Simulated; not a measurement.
# HfF radical: geometry and frequencies at several levels

The task, for HfF radical: geometry and frequencies at several levels. Spin multiplicity 2.

Method: the levels named in each step.

**Experimental background.**

Laser-induced fluorescence in the near infrared, on a supersonic beam made by ablating hafnium into argon with SF₆, gives the vibrational intervals of the X ²Δ₃/₂ ground state: 668.641 ± 0.007 cm⁻¹ for v = 0 to 1 and 663.082 ± 0.009 cm⁻¹ for v = 1 to 2, both averaged over the hafnium isotopes [2]. The rotational constant for v = 0 is 0.2838 ± 0.0004 cm⁻¹ [2].

The same spectra locate two excited states, named by energy and Ω. The 0–0 origin of [13.8]0.5 is at 13832.846 ± 0.008 cm⁻¹, with B₀ = 0.2676 ± 0.0008 cm⁻¹ and a first vibrational interval of 596.5 ± 0.1 cm⁻¹ [2]. For [14.2]1.5 the corresponding values are 14222.928 ± 0.006, 0.2693 ± 0.0004 and 604.813 ± 0.006 cm⁻¹ [2]. For comparison with calculated potential curves, the harmonic frequency of the ground state lies about 5.6 cm⁻¹ above its 0–1 interval, and the minimum-to-minimum energies of the two excited states lie some 30 to 40 cm⁻¹ above their 0–0 origins, because the upper states have less zero-point energy.

Resonance-enhanced two-photon ionisation in the ultraviolet, on a beam in neon with a rotational temperature near 10 K, resolves single isotopologues. For ¹⁸⁰Hf¹⁹F, two bands leading to Π₁/₂ levels have origins at 32217.15454 ± 0.00014 and 32322.7375 ± 0.0002 cm⁻¹, with upper-state B of 0.26019 and 0.25667 cm⁻¹, each ± 0.00002 [1]. Their isotope shifts suggest vibrationally excited upper levels, so these origins are not directly comparable with calculated 0–0 energies. The ground-state B₀ comes out as 0.28378 cm⁻¹ from the first band and 0.28364 cm⁻¹ from the second, again ± 0.00002 [1]; the difference is several times the stated 1σ errors, although the lower level is the same.

Two further bands, to levels with Ω = 3/2, have origins at 31886.71 ± 0.1 and 32384.89 ± 0.1 cm⁻¹ and almost no isotope shift [1]. Another pair of bands is separated by 668.41 ± 0.14 cm⁻¹, which the authors tentatively identify with the ground-state 1–0 splitting [1]. This agrees with the fluorescence interval within 2σ.

Two energies are quoted from earlier work. The ionisation threshold is 59462 ± 2 cm⁻¹ [1]; it is an adiabatic quantity, to be compared with the energy difference between the relaxed molecule and relaxed HfF⁺, zero-point energies included. The bond-dissociation energy, given as Dₑ, is 54000 cm⁻¹ [2].

Sources

[1] "REMPI Spectroscopy of HfF" (2012, arXiv:1206.4808)
[2] "Near-infrared LIF spectroscopy of HfF" (2012, arXiv:1201.6647)

Compared below:

From “REMPI Spectroscopy of HfF”, 2012, arxiv:1206.4808, for the gas of FHf at 10 K: rotational constant 0.28364 ± 0.00002 cm⁻¹.

Liu, Meijer, Perez-Rios, Phys. Chem. Chem. Phys. 22 (2020) 24191 reports, for the gas of FHf: dipole moment 1.66 D.

“Near-infrared LIF spectroscopy of HfF”, 2012, arxiv:1201.6647 reports, for the gas of FHf: vibrational band 668.641 ± 0.007 cm⁻¹.

The runs below are set against these values where they give the same quantity.

### Step 1. The structure to begin with

Bond lengths: F1–Hf2 2.235 Å.

Structure file:

```xyz
2

F     0.0000    0.0000    0.0000
Hf    0.0000    0.0000    2.2350
```

### Step 2. A rough first relaxation, PBE-D4/def2-SVP

This run stands in another session on the same molecule. It ended at:

```xyz
2

F     0.0000    0.0000    0.1818
Hf    0.0000    0.0000    2.0532
```

### Step 3. Relaxation, PBE0-D4/def2-TZVPP

This run stands in another session on the same molecule. It ended at:

```xyz
2

F     0.0000    0.0000    0.1892
Hf    0.0000    0.0000    2.0459
```

### Step 4. Frequencies, PBE0-D4/def2-TZVPP

Input file input.yaml:

```yaml
crystal:
  periodic: [false, false, false]
  atoms:
    - { symbol: F, position_ang: [0.0, 0.0, 0.18916063] }
    - { symbol: Hf, position_ang: [0.0, 0.0, 2.04586937] }
magnetization:
  spin_polarized: true
  initial_magnetization: 1
basis:
  gaussian: { orbitals: def2-TZVPP }
hamiltonian:
  xc: pbe0
  dispersion: d4
phonons: {}
```

Run with:

```
$ dft run input.yaml --threads 2 --pin off --max-ram 5120MiB --backend cpu --events-out ev --progress --plain --runs-dir out
```

What it wrote, cut to the lines that bear on the results:

```text
Warning: RAYON_NUM_THREADS=2 ignored (pool sized by the plan → 2); use --threads N
[...]
Functional definition: PBE0
[...]
560 factors; their error is unknown
[...]
mean field -4020.92236801 eV, -147.7661715453 hartree, gradient 1.7e-5 eV, S^2 0.786558; 2 other end points of the search recorded, 0 dependent functions left out
[...]
reference -4020.92239422 eV, -147.7661725084 hartree; 11, 10 occupied and 76, 77 virtual orbitals, 560 factors
[...]
560 factors; their error is unknown
[...]
mean field -4020.92236801 eV, -147.7661715454 hartree, gradient 1.8e-6 eV, S^2 0.786559; 0 other end points of the search recorded, 0 dependent functions left out
[...]
reference -4020.92239422 eV, -147.7661725086 hartree; 11, 10 occupied and 76, 77 virtual orbitals, 560 factors
[...]
560 factors; their error is unknown
mean field -4020.92236801 eV, -147.7661715454 hartree, gradient 1.8e-6 eV, S^2 0.786559; 0 other end points of the search recorded, 0 dependent functions left out
[...]
reference -4020.92239422 eV, -147.7661725086 hartree; 11, 10 occupied and 76, 77 virtual orbitals, 560 factors
[...]
560 factors; their error is unknown
mean field -4020.92236801 eV, -147.7661715454 hartree, gradient 1.8e-6 eV, S^2 0.786559; 0 other end points of the search recorded, 0 dependent functions left out
[...]
reference -4020.92239422 eV, -147.7661725086 hartree; 11, 10 occupied and 76, 77 virtual orbitals, 560 factors
[...]
560 factors; their error is unknown
[...]
reference -4020.92239422 eV, -147.7661725086 hartree; 11, 10 occupied and 76, 77 virtual orbitals, 560 factors
[...]
560 factors; their error is unknown
[...]
mean field -4020.92236801 eV, -147.7661715454 hartree, gradient 1.8e-6 eV, S^2 0.786559; 0 other end points of the search recorded, 0 dependent functions left out
[...]
reference -4020.92239422 eV, -147.7661725086 hartree; 11, 10 occupied and 76, 77 virtual orbitals, 560 factors
[...]
560 factors; their error is unknown
mean field -4020.92236801 eV, -147.7661715454 hartree, gradient 1.8e-6 eV, S^2 0.786559; 0 other end points of the search recorded, 0 dependent functions left out
[...]
reference -4020.92239422 eV, -147.7661725086 hartree; 11, 10 occupied and 76, 77 virtual orbitals, 560 factors
[...]
560 factors; their error is unknown
mean field -4020.92228559 eV, -147.7661685164 hartree, gradient 1.8e-6 eV, S^2 0.786857; 0 other end points of the search recorded, 0 dependent functions left out
[...]
reference -4020.92231182 eV, -147.7661694802 hartree; 11, 10 occupied and 76, 77 virtual orbitals, 560 factors
[...]
560 factors; their error is unknown
mean field -4020.92226990 eV, -147.7661679399 hartree, gradient 2.2e-6 eV, S^2 0.786263; 0 other end points of the search recorded, 0 dependent functions left out
[...]
reference -4020.92229609 eV, -147.7661689023 hartree; 11, 10 occupied and 76, 77 virtual orbitals, 560 factors
Total energy: -4020.94414155 eV, -147.7669717082 hartree
Atom 0 at     0.000000     0.000000     0.189161 Å, force     0.000000     0.000000    -0.001165 eV/Å
Atom 1 at     0.000000     0.000000     2.045869 Å, force    -0.000000     0.000000     0.001165 eV/Å
Dipole moment:    -0.000000     0.000000     0.345536 e Å
Vibrations: 676.33 cm⁻¹, zero-point energy 0.041927 eV
```

Wall time 16 s (2 threads of Arm Neoverse V1, shared host); peak memory 0.16 GiB.

Harmonic frequencies (cm⁻¹; negative: imaginary): 676.

### Step 5. Relaxation, PBE-D4/def2-TZVPP

Edit input.yaml of step 4 so:

```diff
@@ -11,4 +11,6 @@
 hamiltonian:
-  xc: pbe0
+  xc: pbe
   dispersion: d4
-phonons: {}
+relax:
+  f_tol: 0.002
+  max_steps: 150
```

Run with:

```
$ dft run input.yaml --threads 2 --pin off --max-ram 5120MiB --backend cpu --events-out ev --progress --plain --runs-dir out
```

What it wrote, cut to the lines that bear on the results:

```text
Warning: RAYON_NUM_THREADS=2 ignored (pool sized by the plan → 2); use --threads N
[...]
Functional definition: PBE
[...]
514 factors; their error is unknown
[...]
mean field -4021.90781217 eV, -147.8023859503 hartree, gradient 7.2e-6 eV, S^2 0.774358; 13 other end points of the search recorded, 0 dependent functions left out
[...]
reference -4021.90784667 eV, -147.8023872180 hartree; 11, 10 occupied and 76, 77 virtual orbitals, 514 factors
relax step   1: F+E_penalty+E_count = -4021.93397462 eV  Δ(F+E_penalty+E_count) = +0.000e0 eV  max|allowed force component| = 1.974e-1 eV/Å  Δτ_max = 0.0000 Å  (306 SCF iters, accepted)
[...]
relax step   2: F+E_penalty+E_count = -4021.93463156 eV  Δ(F+E_penalty+E_count) = -6.569e-4 eV  max|allowed force component| = 3.958e-2 eV/Å  Δτ_max = 0.0028 Å  (40 SCF iters, accepted)
[...]
relax step   3: F+E_penalty+E_count = -4021.93465965 eV  Δ(F+E_penalty+E_count) = -2.809e-5 eV  max|allowed force component| = 3.103e-4 eV/Å  Δτ_max = 0.0007 Å  (40 SCF iters, accepted)
514 factors; their error is unknown
[...]
mean field -4021.90851324 eV, -147.8024117141 hartree, gradient 1.6e-5 eV, S^2 0.774887; 14 other end points of the search recorded, 0 dependent functions left out
[...]
reference -4021.90854780 eV, -147.8024129842 hartree; 11, 10 occupied and 76, 77 virtual orbitals, 514 factors
Total energy: -4021.93469421 eV, -147.8033738470 hartree
Atom 0 at     0.000000     0.000000     0.185674 Å, force    -0.000000     0.000000    -0.000310 eV/Å
Atom 1 at    -0.000000    -0.000000     2.049356 Å, force    -0.000000    -0.000000     0.000310 eV/Å
Dipole moment:    -0.000000    -0.000000     0.327410 e Å
```

Wall time 18 s (2 threads of Arm Neoverse V1, shared host); peak memory 0.17 GiB.

Step by step:

```
step  E - E(step 1) (eV)  largest force component (eV/Å)
   1              0.0000                          0.1974
   2             -0.0007                          0.0396
   3             -0.0007                          0.0003
```

Step 1 is the start.

Before: Bond lengths: F1–Hf2 1.857 Å.

After: Bond lengths: F1–Hf2 1.864 Å.

### Step 6. Frequencies, PBE-D4/def2-TZVPP

Input file input.yaml:

```yaml
crystal:
  periodic: [false, false, false]
  atoms:
    - { symbol: F, position_ang: [0.0, 0.0, 0.18567408] }
    - { symbol: Hf, position_ang: [0.0, 0.0, 2.04935592] }
magnetization:
  spin_polarized: true
  initial_magnetization: 1
basis:
  gaussian: { orbitals: def2-TZVPP }
hamiltonian:
  xc: pbe
  dispersion: d4
phonons: {}
```

Run with:

```
$ dft run input.yaml --threads 2 --pin off --max-ram 5120MiB --backend cpu --events-out ev --progress --plain --runs-dir out
```

What it wrote, cut to the lines that bear on the results:

```text
Warning: RAYON_NUM_THREADS=2 ignored (pool sized by the plan → 2); use --threads N
[...]
[... 1 set-up line as earlier in the session ...]
[...]
514 factors; their error is unknown
[...]
mean field -4021.90851324 eV, -147.8024117141 hartree, gradient 1.2e-5 eV, S^2 0.774887; 13 other end points of the search recorded, 0 dependent functions left out
[...]
reference -4021.90854780 eV, -147.8024129842 hartree; 11, 10 occupied and 76, 77 virtual orbitals, 514 factors
[...]
514 factors; their error is unknown
mean field -4021.90851325 eV, -147.8024117143 hartree, gradient 2.1e-6 eV, S^2 0.774887; 0 other end points of the search recorded, 0 dependent functions left out
[...]
reference -4021.90854781 eV, -147.8024129844 hartree; 11, 10 occupied and 76, 77 virtual orbitals, 514 factors
[...]
514 factors; their error is unknown
[...]
reference -4021.90854781 eV, -147.8024129844 hartree; 11, 10 occupied and 76, 77 virtual orbitals, 514 factors
[...]
514 factors; their error is unknown
[...]
mean field -4021.90843342 eV, -147.8024087809 hartree, gradient 1.9e-6 eV, S^2 0.775079; 0 other end points of the search recorded, 0 dependent functions left out
[...]
reference -4021.90846801 eV, -147.8024100518 hartree; 11, 10 occupied and 76, 77 virtual orbitals, 514 factors
[...]
514 factors; their error is unknown
mean field -4021.90841964 eV, -147.8024082743 hartree, gradient 2.4e-6 eV, S^2 0.774696; 0 other end points of the search recorded, 0 dependent functions left out
[...]
reference -4021.90845418 eV, -147.8024095435 hartree; 11, 10 occupied and 76, 77 virtual orbitals, 514 factors
Total energy: -4021.93469421 eV, -147.8033738470 hartree
Atom 0 at     0.000000     0.000000     0.185674 Å, force     0.000000     0.000000    -0.000311 eV/Å
Atom 1 at     0.000000     0.000000     2.049356 Å, force    -0.000000    -0.000000     0.000311 eV/Å
Dipole moment:     0.000000     0.000000     0.327411 e Å
Vibrations: 662.88 cm⁻¹, zero-point energy 0.041094 eV
```

It took 19 s on 2 threads of Arm Neoverse V1, shared host; peak memory 0.17 GiB.

Harmonic frequencies (cm⁻¹; negative: imaginary): 663.

### Step 7. Relaxation, r2SCAN-D4/def2-TZVPP

Input file input.yaml:

```yaml
crystal:
  periodic: [false, false, false]
  atoms:
    - { symbol: F, position_ang: [0.0, 0.0, 0.18916063] }
    - { symbol: Hf, position_ang: [0.0, 0.0, 2.04586937] }
magnetization:
  spin_polarized: true
  initial_magnetization: 1
basis:
  gaussian: { orbitals: def2-TZVPP }
hamiltonian:
  xc: r2scan
  dispersion: d4
relax:
  f_tol: 0.002
  max_steps: 150
```

Run with:

```
$ dft run input.yaml --threads 2 --pin off --max-ram 5120MiB --backend cpu --events-out ev --progress --plain --runs-dir out
```

What it wrote, cut to the lines that bear on the results:

```text
Warning: RAYON_NUM_THREADS=2 ignored (pool sized by the plan → 2); use --threads N
[...]
Functional definition: r2SCAN
[...]
514 factors; their error is unknown
[...]
mean field -4023.26311349 eV, -147.8521923550 hartree, gradient 7.5e-7 eV, S^2 0.929997; 14 other end points of the search recorded, 0 dependent functions left out
[...]
reference -4023.26313830 eV, -147.8521932667 hartree; 11, 10 occupied and 76, 77 virtual orbitals, 514 factors
relax step   1: F+E_penalty+E_count = -4023.26793611 eV  Δ(F+E_penalty+E_count) = +0.000e0 eV  max|allowed force component| = 1.348e-1 eV/Å  Δτ_max = 0.0000 Å  (522 SCF iters, accepted)
[...]
relax step   2: F+E_penalty+E_count = -4023.26823877 eV  Δ(F+E_penalty+E_count) = -3.027e-4 eV  max|allowed force component| = 2.480e-2 eV/Å  Δτ_max = 0.0019 Å  (66 SCF iters, accepted)
[...]
relax step   3: F+E_penalty+E_count = -4023.26824952 eV  Δ(F+E_penalty+E_count) = -1.074e-5 eV  max|allowed force component| = 1.249e-4 eV/Å  Δτ_max = 0.0004 Å  (69 SCF iters, accepted)
514 factors; their error is unknown
[...]
mean field -4023.26342860 eV, -147.8522039351 hartree, gradient 5.3e-6 eV, S^2 0.932278; 15 other end points of the search recorded, 0 dependent functions left out
[...]
reference -4023.26345341 eV, -147.8522048469 hartree; 11, 10 occupied and 76, 77 virtual orbitals, 514 factors
Total energy: -4023.26827433 eV, -147.8523820123 hartree
Atom 0 at     0.000000     0.000000     0.186829 Å, force     0.000000     0.000000    -0.000125 eV/Å
Atom 1 at    -0.000000    -0.000000     2.048201 Å, force    -0.000000    -0.000000     0.000125 eV/Å
Dipole moment:     0.000000    -0.000000     0.329309 e Å
```

Wall time 75 s (2 threads of Arm Neoverse V1, shared host); peak memory 0.22 GiB.

Step by step:

| step | E - E(step 1) (eV) | largest force component (eV/Å) |
| --- | --- | --- |
| 1 | 0.0000 | 0.1348 |
| 2 | -0.0003 | 0.0248 |
| 3 | -0.0003 | 0.0001 |

Step 1 is the start.

Before: Bond lengths: F1–Hf2 1.857 Å.

After: Bond lengths: F1–Hf2 1.861 Å.

### Step 8. Frequencies, r2SCAN-D4/def2-TZVPP

Input file input.yaml:

```yaml
crystal:
  periodic: [false, false, false]
  atoms:
    - { symbol: F, position_ang: [0.0, 0.0, 0.18682906] }
    - { symbol: Hf, position_ang: [0.0, 0.0, 2.04820094] }
magnetization:
  spin_polarized: true
  initial_magnetization: 1
basis:
  gaussian: { orbitals: def2-TZVPP }
hamiltonian:
  xc: r2scan
  dispersion: d4
phonons: {}
```

Run with:

```
$ dft run input.yaml --threads 2 --pin off --max-ram 5120MiB --backend cpu --events-out ev --progress --plain --runs-dir out
```

What it wrote, cut to the lines that bear on the results:

```text
Warning: RAYON_NUM_THREADS=2 ignored (pool sized by the plan → 2); use --threads N
[...]
[... 1 set-up line as earlier in the session ...]
[...]
514 factors; their error is unknown
[...]
mean field -4023.26342860 eV, -147.8522039351 hartree, gradient 1.1e-6 eV, S^2 0.932282; 14 other end points of the search recorded, 0 dependent functions left out
[...]
reference -4023.26345341 eV, -147.8522048469 hartree; 11, 10 occupied and 76, 77 virtual orbitals, 514 factors
[...]
514 factors; their error is unknown
mean field -4023.26342860 eV, -147.8522039351 hartree, gradient 2.8e-6 eV, S^2 0.932283; 0 other end points of the search recorded, 0 dependent functions left out
[...]
reference -4023.26345341 eV, -147.8522048469 hartree; 11, 10 occupied and 76, 77 virtual orbitals, 514 factors
[...]
514 factors; their error is unknown
[...]
reference -4023.26345341 eV, -147.8522048469 hartree; 11, 10 occupied and 76, 77 virtual orbitals, 514 factors
[...]
514 factors; their error is unknown
mean field -4023.26334103 eV, -147.8522007169 hartree, gradient 2.6e-6 eV, S^2 0.933501; 0 other end points of the search recorded, 0 dependent functions left out
[...]
reference -4023.26336584 eV, -147.8522016288 hartree; 11, 10 occupied and 76, 77 virtual orbitals, 514 factors
[...]
514 factors; their error is unknown
[...]
mean field -4023.26333780 eV, -147.8522005983 hartree, gradient 1.9e-6 eV, S^2 0.931059; 0 other end points of the search recorded, 0 dependent functions left out
[...]
reference -4023.26336261 eV, -147.8522015100 hartree; 11, 10 occupied and 76, 77 virtual orbitals, 514 factors
Total energy: -4023.26827433 eV, -147.8523820123 hartree
Atom 0 at     0.000000     0.000000     0.186829 Å, force    -0.000000     0.000000    -0.000126 eV/Å
Atom 1 at     0.000000     0.000000     2.048201 Å, force     0.000000    -0.000000     0.000126 eV/Å
Dipole moment:     0.000000    -0.000000     0.329311 e Å
Vibrations: 672.29 cm⁻¹, zero-point energy 0.041677 eV
```

Run time: 59 s. Hardware: 2 threads of Arm Neoverse V1, shared host; peak memory 0.22 GiB.

Harmonic frequencies (cm⁻¹; negative: imaginary): 672.

### Step 9. Relaxation, B3LYP-D4/def2-TZVPP

Input file input.yaml:

```yaml
crystal:
  periodic: [false, false, false]
  atoms:
    - { symbol: F, position_ang: [0.0, 0.0, 0.18916063] }
    - { symbol: Hf, position_ang: [0.0, 0.0, 2.04586937] }
magnetization:
  spin_polarized: true
  initial_magnetization: 1
basis:
  gaussian: { orbitals: def2-TZVPP }
hamiltonian:
  xc: { name: B3LYP }
  dispersion: d4
relax:
  f_tol: 0.002
  max_steps: 150
```

Run with:

```
$ dft run input.yaml --threads 2 --pin off --max-ram 5120MiB --backend cpu --events-out ev --progress --plain --runs-dir out
```

What it wrote, cut to the lines that bear on the results:

```text
Warning: RAYON_NUM_THREADS=2 ignored (pool sized by the plan → 2); use --threads N
[...]
Functional definition: B3LYP
[...]
529 factors; their error is unknown
[...]
mean field -4024.55682941 eV, -147.8997355383 hartree, gradient 1.1e-5 eV, S^2 0.767444; 4 other end points of the search recorded, 0 dependent functions left out
[...]
reference -4024.55700598 eV, -147.8997420271 hartree; 11, 10 occupied and 76, 77 virtual orbitals, 529 factors
relax step   1: F+E_penalty+E_count = -4024.60085310 eV  Δ(F+E_penalty+E_count) = +0.000e0 eV  max|allowed force component| = 3.541e-1 eV/Å  Δτ_max = 0.0000 Å  (71 SCF iters, accepted)
[...]
relax step   2: F+E_penalty+E_count = -4024.60293539 eV  Δ(F+E_penalty+E_count) = -2.082e-3 eV  max|allowed force component| = 6.575e-2 eV/Å  Δτ_max = 0.0050 Å  (41 SCF iters, accepted)
[...]
relax step   3: F+E_penalty+E_count = -4024.60301249 eV  Δ(F+E_penalty+E_count) = -7.710e-5 eV  max|allowed force component| = 8.553e-4 eV/Å  Δτ_max = 0.0012 Å  (42 SCF iters, accepted)
529 factors; their error is unknown
[...]
mean field -4024.55903496 eV, -147.8998165905 hartree, gradient 1.1e-5 eV, S^2 0.768075; 4 other end points of the search recorded, 0 dependent functions left out
[...]
reference -4024.55921177 eV, -147.8998230883 hartree; 11, 10 occupied and 76, 77 virtual orbitals, 529 factors
Total energy: -4024.60318931 eV, -147.9014392329 hartree
Atom 0 at     0.000000    -0.000000     0.183011 Å, force     0.000000    -0.000000    -0.000855 eV/Å
Atom 1 at    -0.000000     0.000000     2.052019 Å, force    -0.000000     0.000000     0.000855 eV/Å
Dipole moment:     0.000000    -0.000000     0.395188 e Å
```

Run time: 7.8 s. Hardware: 2 threads of Arm Neoverse V1, shared host; peak memory 0.16 GiB.

The steps of the relaxation:

```csv
step,E - E(step 1) (eV),largest force component (eV/Å)
1,0.0000,0.3541
2,-0.0021,0.0658
3,-0.0022,0.0009
```

Step 1 is the start.

Before: Bond lengths: F1–Hf2 1.857 Å.

After: Bond lengths: F1–Hf2 1.869 Å.

(Part 1 of 2 ends here.)
